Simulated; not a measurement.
# HgS: a listed cell, distorted in several ways, part 2 of 2

A set of self-consistent runs on HgS under further strains and shifts, swapped elements, distortions that keep the symmetry, other functionals, to map its energy surface near the listed cell.

DFT PBE, scalar-relativistic, plane waves, PAW. Earlier steps stand in the parts before.

**6. Variant: pseudopotentials.kind nc, ecutwfc left out**

Input file input.yaml:

```yaml
crystal:
  lattice:
    - [0.0, 2.9296334664, 2.9296334664]
    - [2.9296334664, 0.0, 2.9296334664]
    - [2.9296334664, 2.9296334664, 0.0]
  atoms:
    - { symbol: Hg, position: [0.0, 0.0, 0.0] }
    - { symbol: S, position: [0.5, 0.5, 0.5] }
kpoints:
  mp_grid: { grid: [14, 14, 14] }
hamiltonian:
  xc: r2scan
  pseudopotentials: { kind: nc }
scf:
  occupations: { method: gaussian, width: 0.1 }
output:
  forces: true
  eigenvalues: true
  stress: true
```

Launch:

```sh
$ dft run input.yaml --threads 1 --pin off --max-ram 1331MiB --backend cpu --events-out ev --progress --plain --runs-dir out
```

Log (excerpt; [...] marks lines left out):

```text
Warning: RAYON_NUM_THREADS=1 ignored (pool sized by the plan → 1); use --threads N
[...]
Pseudopotentials: kind: nc
Pseudopotential: Hg, nc, valence charge 20, recommended cutoff 979.61 eV (normal), Hg.nc.paw
Pseudopotential: S, nc, valence charge 6, recommended cutoff 770 eV (normal), S.nc.paw
Functional definition: r2SCAN
[...]
Crystal: 2 atoms, lattice volume = 50.289 Å³
Basis set: ecut = 979.61 eV, 3479 PW (Γ), exchange–correlation on 180×180×180 points (64 copies of the dense FFT grid, shifted against one another)
Bands: 17, of which v1, the nominal top of the filled ones, is band 13 counted from 1 (12 counted from 0)
Symmetry: 48 space group operations
Space group: Fm-3m (ITA 225), of the structure as read, at distance tolerance 3.7e-5 Å
k-points: 104 of 2744
[...]
SCF iter   1: F=—  HF=-4931.712345 eV  |F-HF|=—  |Δ(HF+E_count)|=         —  Δρ=2.47e-2  dr2=3.27e-1  dr2_τ=4.67e-2  ethr=1.26e-3  ⟨swp⟩=1.1  Hψ=14115  notcnv=0
[...]
SCF iter   6: F=-4931.710814 eV  HF=-4931.710814 eV  |F-HF|=7.28e-10  |Δ(HF+E_count)|=   7.92e-8  Δρ=2.91e-6  dr2=2.84e-9  dr2_τ=5.88e-9  ethr=3.85e-10  ⟨swp⟩=8.8  Hψ=10749  notcnv=0
[...]
SCF converged after 6 iterations
Free energy (F): -4931.710814 eV
[...]
E sigma→0 (E₀):  -4931.708190 eV
Entropy (-TS):   -0.005248 eV (-2.624 meV/atom)
Fermi energy:    7.609442 eV
[...]
--- Forces (eV/Å), atoms counted from 1 ---
  atom   1  Hg    -0.00000000     0.00000000    -0.00000000
  atom   2  S      0.00000000     0.00000000     0.00000000
[...]
--- Stress (GPa, compression-positive) ---
       -8.773576      -0.000000       0.000000
        0.000000      -8.773576      -0.000000
        0.000000      -0.000000      -8.773576
  P = ⅓ Tr σ = -8.7736 GPa (-87.736 kbar)
--- Band table (eV; the first three rows and the last of 104) ---
  k-point 0: bands = ["-108.5353", "-56.3010", "-56.3010", "-56.3010", "-5.0504", "1.6327", "1.6327", "1.6327", "1.6460", "1.6460", "6.6795", "6.7422", "6.7422", "6.7422", "17.6209", "17.6209", "17.6209"]
[...]
```

It took 45 s on 1 thread of an x86-64 CPU, shared host; peak memory 0.89 GiB.

```tsv
run	ending	energy change	pressure (GPa)	gap (eV)	force (eV/Å)	cycles	time
step 5	converged	-	-8.8	0.00	0.00	6	18 s
variant	converged	not comparable	-8.8	0.00	0.00	6	45 s
```

Total energies don't compare across a change of potentials; pressure, gap, moments and forces, where computed, barely move. Cost: 45 s against 18 s.

**7. A distortion of lower symmetry**

What differs from the listed cell: strain xx, yy, zz, yz, xz, xy = +1.3, +2.8, +2.8, +0.0, +0.0, +0.0 %.

Input file input.yaml:

```yaml
crystal:
  lattice:
    - [0.0, 2.8690180506, 2.8690180506]
    - [2.8271565756, 0.0, 2.8690180506]
    - [2.8271565756, 2.8690180506, 0.0]
  atoms:
    - { symbol: Hg, position: [0.0, 0.0, 0.0] }
    - { symbol: S, position: [0.5, 0.5, 0.5] }
basis:
  ecutwfc: 420
kpoints:
  mp_grid: { grid: [12, 12, 12] }
hamiltonian:
  xc: pbe
scf:
  occupations: { method: gaussian, width: 0.1 }
output:
  forces: true
  stress: true
  eigenvalues: true
  populations: true
```

Launch:

```sh
$ dft run input.yaml --threads 1 --pin off --max-ram 1331MiB --backend cpu --events-out ev --progress --plain --runs-dir out
```

Log (excerpt; [...] marks lines left out):

```text
Warning: RAYON_NUM_THREADS=1 ignored (pool sized by the plan → 1); use --threads N
[...]
[... 4 set-up lines as earlier in the session ...]
[...]
Crystal: 2 atoms, lattice volume = 46.542 Å³
Basis set: ecut = 420 eV, 925 PW (Γ), exchange–correlation on 60×54×54 points (8 copies of the dense FFT grid, shifted against one another)
Bands: 17, of which v1, the nominal top of the filled ones, is band 13 counted from 1 (12 counted from 0)
Symmetry: 16 space group operations
Space group: I4/mmm (ITA 139), of the structure as read, at distance tolerance 3.6e-5 Å
k-points: 163 of 1728
[...]
SCF iter   1: F=—  HF=-14715.403373 eV  |F-HF|=—  |Δ(HF+E_count)|=         —  Δρ=1.00e-3  dr2=8.31e-4  ethr=1.77e-3  ⟨swp⟩=5.0  Hψ=13267  notcnv=0
[...]
SCF converged after 6 iterations
Free energy (F): -14715.404144 eV
[...]
E sigma→0 (E₀):  -14715.401656 eV
Entropy (-TS):   -0.004978 eV (-2.489 meV/atom)
Fermi energy:    9.032601 eV
[...]
--- Forces (eV/Å), atoms counted from 1 ---
  atom   1  Hg     0.00000000     0.00000000     0.00000000
  atom   2  S      0.00000000     0.00000000    -0.00000000
[...]
--- Stress (GPa, compression-positive) ---
       -4.153593       0.000000       0.000000
        0.000000      -4.195831      -0.000000
        0.000000       0.000000      -4.195831
  P = ⅓ Tr σ = -4.1818 GPa (-41.818 kbar)
--- Band table (eV; the first three rows and the last of 163) ---
  k-point 0: bands = ["-104.8349", "-53.3093", "-53.3001", "-53.3001", "-3.5945", "3.1267", "3.1267", "3.1348", "3.1500", "3.1603", "7.9606", "8.0081", "8.0513", "8.0513", "18.5790", "18.5790", "18.6334"]
[...]
--- Löwdin populations: 2 sites ---
  site symbol       q [e]
     0     Hg     19.0108
     1      S      6.8217
  spilling = 0.006442 (of n_electrons = 26.000000)
```

Wall time 15 s (1 thread of an x86-64 CPU, shared host); peak memory 0.41 GiB.

Site by site:

```tsv
atom	Löwdin electrons
Hg1	19.01
S2	6.82
```

The Löwdin counts miss 0.17 of the 26 electrons, which the atomic orbitals do not span, so they are no charges.

**8. One element swapped, cell strained: Hg → Zn, first probe**

The change: Zn takes all sites of Hg, and lengths are scaled by 0.975 as a first guess of the size; strain xx, yy, zz, yz, xz, xy = +4.8, +4.8, +4.8, +0.0, +0.0, +0.0 %.

Input file input.yaml:

```yaml
crystal:
  lattice:
    - [0.0, 2.8516845739, 2.8516845739]
    - [2.8516845739, 0.0, 2.8516845739]
    - [2.8516845739, 2.8516845739, 0.0]
  atoms:
    - { symbol: Zn, position: [0.0, 0.0, 0.0] }
    - { symbol: S, position: [0.5, 0.5, 0.5] }
basis:
  ecutwfc: 420
kpoints:
  mp_grid: { grid: [6, 6, 6] }
hamiltonian:
  xc: pbe
scf:
  occupations: { method: gaussian, width: 0.1 }
output:
  forces: true
  stress: true
  eigenvalues: true
```

Launch:

```sh
$ dft run input.yaml --threads 1 --pin off --max-ram 1331MiB --backend cpu --events-out ev --progress --plain --runs-dir out
```

Log (excerpt; [...] marks lines left out):

```text
Warning: RAYON_NUM_THREADS=1 ignored (pool sized by the plan → 1); use --threads N
[...]
[... 1 set-up line as earlier in the session ...]
Pseudopotential: Zn, paw, valence charge 12, recommended cutoff 420 eV (normal), Zn.paw
[... 2 set-up lines as earlier in the session ...]
[...]
Crystal: 2 atoms, lattice volume = 46.380 Å³
Basis set: ecut = 420 eV, 893 PW (Γ), exchange–correlation on 54×54×54 points (8 copies of the dense FFT grid, shifted against one another)
Bands: 13, of which v1, the nominal top of the filled ones, is band 9 counted from 1 (8 counted from 0)
[... 2 set-up lines as earlier in the session ...]
k-points: 16 of 216
[...]
SCF iter   1: F=—  HF=-4221.345849 eV  |F-HF|=—  |Δ(HF+E_count)|=         —  Δρ=1.37e-3  dr2=7.22e-4  ethr=1.77e-3  ⟨swp⟩=4.9  Hψ=1157  notcnv=0
[...]
SCF iter   6: F=-4221.345997 eV  HF=-4221.345997 eV  |F-HF|=1.38e-8  |Δ(HF+E_count)|=   1.00e-7  Δρ=5.54e-6  dr2=2.12e-8  ethr=5.56e-10  ⟨swp⟩=3.2  Hψ=904  notcnv=0
[...]
SCF converged after 6 iterations
Free energy (F): -4221.345997 eV
[...]
E sigma→0 (E₀):  -4221.344231 eV
Entropy (-TS):   -0.003531 eV (-1.765 meV/atom)
Fermi energy:    4.063717 eV
[...]
--- Forces (eV/Å), atoms counted from 1 ---
  atom   1  Zn     0.00000000    -0.00000000     0.00000000
  atom   2  S      0.00000000     0.00000000     0.00000000
[...]
--- Stress (GPa, compression-positive) ---
      -13.218318       0.000000       0.000000
        0.000000     -13.218318       0.000000
        0.000000      -0.000000     -13.218318
  P = ⅓ Tr σ = -13.2183 GPa (-132.183 kbar)
--- Band table (eV; the first three rows and the last of 16) ---
  k-point 0: bands = ["-7.7124", "-1.8971", "-1.8971", "-1.8920", "-1.8920", "-1.8920", "3.7659", "3.7659", "3.7659", "4.0333", "13.0296", "13.0296", "13.0296"]
[...]
```

It took 2 s on 1 thread of an x86-64 CPU, shared host; peak memory 0.31 GiB.

**9. One element swapped, cell strained: Hg → Zn**

input.yaml: that of step 8 with these lines changed.

```diff
@@ -11,3 +11,3 @@
 kpoints:
-  mp_grid: { grid: [6, 6, 6] }
+  mp_grid: { grid: [12, 12, 12] }
 hamiltonian:
```

Launch:

```sh
$ dft run input.yaml --threads 1 --pin off --max-ram 1331MiB --backend cpu --events-out ev --progress --plain --runs-dir out
```

Log (excerpt; [...] marks lines left out):

```text
Warning: RAYON_NUM_THREADS=1 ignored (pool sized by the plan → 1); use --threads N
[...]
[... 4 set-up lines as earlier in the session ...]
[...]
Crystal: 2 atoms, lattice volume = 46.380 Å³
Basis set: ecut = 420 eV, 893 PW (Γ), exchange–correlation on 54×54×54 points (8 copies of the dense FFT grid, shifted against one another)
Bands: 13, of which v1, the nominal top of the filled ones, is band 9 counted from 1 (8 counted from 0)
[... 2 set-up lines as earlier in the session ...]
k-points: 72 of 1728
[...]
SCF iter   1: F=—  HF=-4221.345644 eV  |F-HF|=—  |Δ(HF+E_count)|=         —  Δρ=1.49e-3  dr2=5.32e-4  ethr=1.77e-3  ⟨swp⟩=5.1  Hψ=5282  notcnv=0
[...]
SCF iter   6: F=-4221.345767 eV  HF=-4221.345767 eV  |F-HF|=3.01e-9  |Δ(HF+E_count)|=   6.83e-7  Δρ=2.02e-6  dr2=1.63e-9  ethr=5.56e-10  ⟨swp⟩=3.6  Hψ=4011  notcnv=0
[...]
SCF converged after 6 iterations
Free energy (F): -4221.345767 eV
[...]
E sigma→0 (E₀):  -4221.344515 eV
Entropy (-TS):   -0.002504 eV (-1.252 meV/atom)
Fermi energy:    4.077904 eV
[...]
--- Forces (eV/Å), atoms counted from 1 ---
  atom   1  Zn     0.00000000     0.00000000     0.00000000
  atom   2  S      0.00000000    -0.00000000     0.00000000
[...]
--- Stress (GPa, compression-positive) ---
      -13.299661       0.000000       0.000000
        0.000000     -13.299661      -0.000000
        0.000000      -0.000000     -13.299661
  P = ⅓ Tr σ = -13.2997 GPa (-132.997 kbar)
--- Band table (eV; the first three rows and the last of 72) ---
  k-point 0: bands = ["-7.7051", "-1.9085", "-1.9085", "-1.9035", "-1.9035", "-1.9035", "3.7733", "3.7733", "3.7733", "4.0317", "13.0309", "13.0309", "13.0309"]
[...]
```

Wall time 5 s (1 thread of an x86-64 CPU, shared host); peak memory 0.35 GiB.

**10. All points side by side**

This closing draws on all 2 parts.

| step | case | energy (meV/atom) | pressure (GPa) | largest force (eV/Å) | gap on the mesh (eV) |
| --- | --- | --- | --- | --- | --- |
| 2 | a distortion that keeps the symmetry | +0.0 | 0.0 | 0.00 | 0.00 |
| 3 | a distortion that keeps the symmetry | +35.3 | -4.9 | 0.00 | 0.00 |
| 5 | another functional, on a distorted cell: r2SCAN | n/a | -8.8 | 0.00 | 0.00 |
| 7 | a distortion of lower symmetry | +24.0* | -4.2 | 0.00 | 0.00 |
| 9 | one element swapped, cell strained: Hg → Zn | n/a | -13.3 | 0.00 | 0.00 |

Energies are counted from step 2, with the smearing taken to zero; a star marks another k mesh, which can shift energies by itself, so starred rows don't rank against the others. Other atoms or functionals have another zero of energy (n/a). A gap of 0.00 means none on the mesh at this level.

What this shows: The distorted cells of the listed formula and level show no gap on the mesh. The runs treat Hg without spin-orbit coupling. The final runs have no spin polarisation, so no magnetic state was tried and one may lie lower.
